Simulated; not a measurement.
# KOs4C4: a trial structure relaxed, part 4 of 4

Aim: relax a trial structure of KOs4C4 and see where it ends.

DFT PBE, scalar-relativistic, plane waves, PAW. Earlier steps stand in the parts before.

## 6. Changed: hubbard.sites [{species: Os, l: d, u_eff: 2.0}], hubbard.double_counting fll

Contents of input.yaml:

```yaml
crystal:
  lattice:
    - [3.4799943498, 0.0, 0.0]
    - [-1.7399971749, 3.013763512, 0.0]
    - [0.0, 0.0, 11.5454899921]
  atoms:
    - { symbol: K, position: [0.0, 0.0, 0.5] }
    - { symbol: Os, position: [0.6666666667, 0.3333333333, 0.9125460982] }
    - { symbol: Os, position: [0.3333333333, 0.6666666667, 0.0874539018] }
    - { symbol: Os, position: [0.3333333333, 0.6666666667, 0.7475205751] }
    - { symbol: Os, position: [0.6666666667, 0.3333333333, 0.2524794249] }
    - { symbol: C, position: [0.0, 0.0, 0.9358011888] }
    - { symbol: C, position: [0.0, 0.0, 0.0641988112] }
    - { symbol: C, position: [0.6666666667, 0.3333333333, 0.7130892327] }
    - { symbol: C, position: [0.3333333333, 0.6666666667, 0.2869107673] }
basis:
  ecutwfc: 420
kpoints:
  mp_grid: { grid: [12, 12, 4] }
hamiltonian:
  xc: pbe
  hubbard: { sites: [{ species: Os, l: d, u_eff: 2.0 }], double_counting: fll }
scf:
  occupations: { method: gaussian, width: 0.1 }
output:
  forces: true
  eigenvalues: true
  stress: true
```

Command:

```sh
dft run input.yaml --threads 1 --pin off --max-ram 2560MiB --backend cpu --events-out ev --progress --plain --runs-dir out
```

Standard output, cut to the lines that bear on the results:

```text
Warning: RAYON_NUM_THREADS=1 ignored (pool sized by the plan → 1); use --threads N
K: projections on atomic orbitals take those of the free atom [Ne] 3s2 3p6 4s1, of charge +0.00 (hamiltonian.pseudopotentials.projection_atoms); the dataset's partial waves leave at most 2.3e-7 of an orbital's norm unspanned inside its sphere
[...]
  atom   5  Os     0.00000000    -0.00000000    -0.06208197
  atom   6  C      0.00000000     0.00000000     0.08853553
  atom   7  C      0.00000000    -0.00000000    -0.08853553
  atom   8  C      0.00000000     0.00000000    -0.02490378
[...]
--- Stress (GPa, compression-positive) ---
       -0.152516       0.000000       0.000000
        0.000000      -0.152516       0.000000
        0.000000       0.000000      -0.802434
  P = ⅓ Tr σ = -0.3692 GPa (-3.692 kbar)
--- Band table (eV; the first three rows and the last of 69) ---
[...]
Occupation matrices written to <dir>
```

Run time: 30 s. Hardware: 1 thread of AMD EPYC 7B13 (Zen 3), shared host; peak memory 0.93 GiB.

| run | ending | energy change | pressure (GPa) | gap (eV) | force (eV/Å) | cycles | time |
| --- | --- | --- | --- | --- | --- | --- | --- |
| step 5 | converged | 0 | 0.0 | 0.00 | 0.01 | - | 1.8 min |
| variant | converged | +955.1 meV/atom (Hubbard term changed: no physical gain or loss) | -0.4 | 0.00 | 0.09 | 12 | 30 s |

Changing the Hubbard U and double counting of the Hubbard term moves the energy by +955.1 meV/atom, and the pressure goes from 0.0 to -0.4 GPa and the largest force goes from 0.01 to 0.09 eV/Å. The U term adds an energy of its own, so the shift says nothing about which run is better.

## 7. Results

The summary covers parts 1 to 4. Changes of volume or cell count from the first structure of part 1.

| quantity | value |
| --- | --- |
| symmetry at the end (tolerance 0.05 Å) | space group P-3m1 (No. 164) |
| conventional cell | a = 3.480 Å, b = 3.480 Å, c = 11.545 Å, α = 90.00°, β = 90.00°, γ = 120.00° |
| volume | 13.45 Å³/atom |
| energy over the elements | +0.83 eV/atom |
| gap on the mesh | none (metal) |

The space group P-3m1 (No. 164) is kept, and the volume per atom shrinks by 8.9 % from the first guess. The formation energy is positive, so the separate elements lie lower. No finished test with a distortion of lower symmetry is shown, so the end may be a saddle point. The runs treat Os without spin-orbit coupling. Other magnetic orders were not searched.
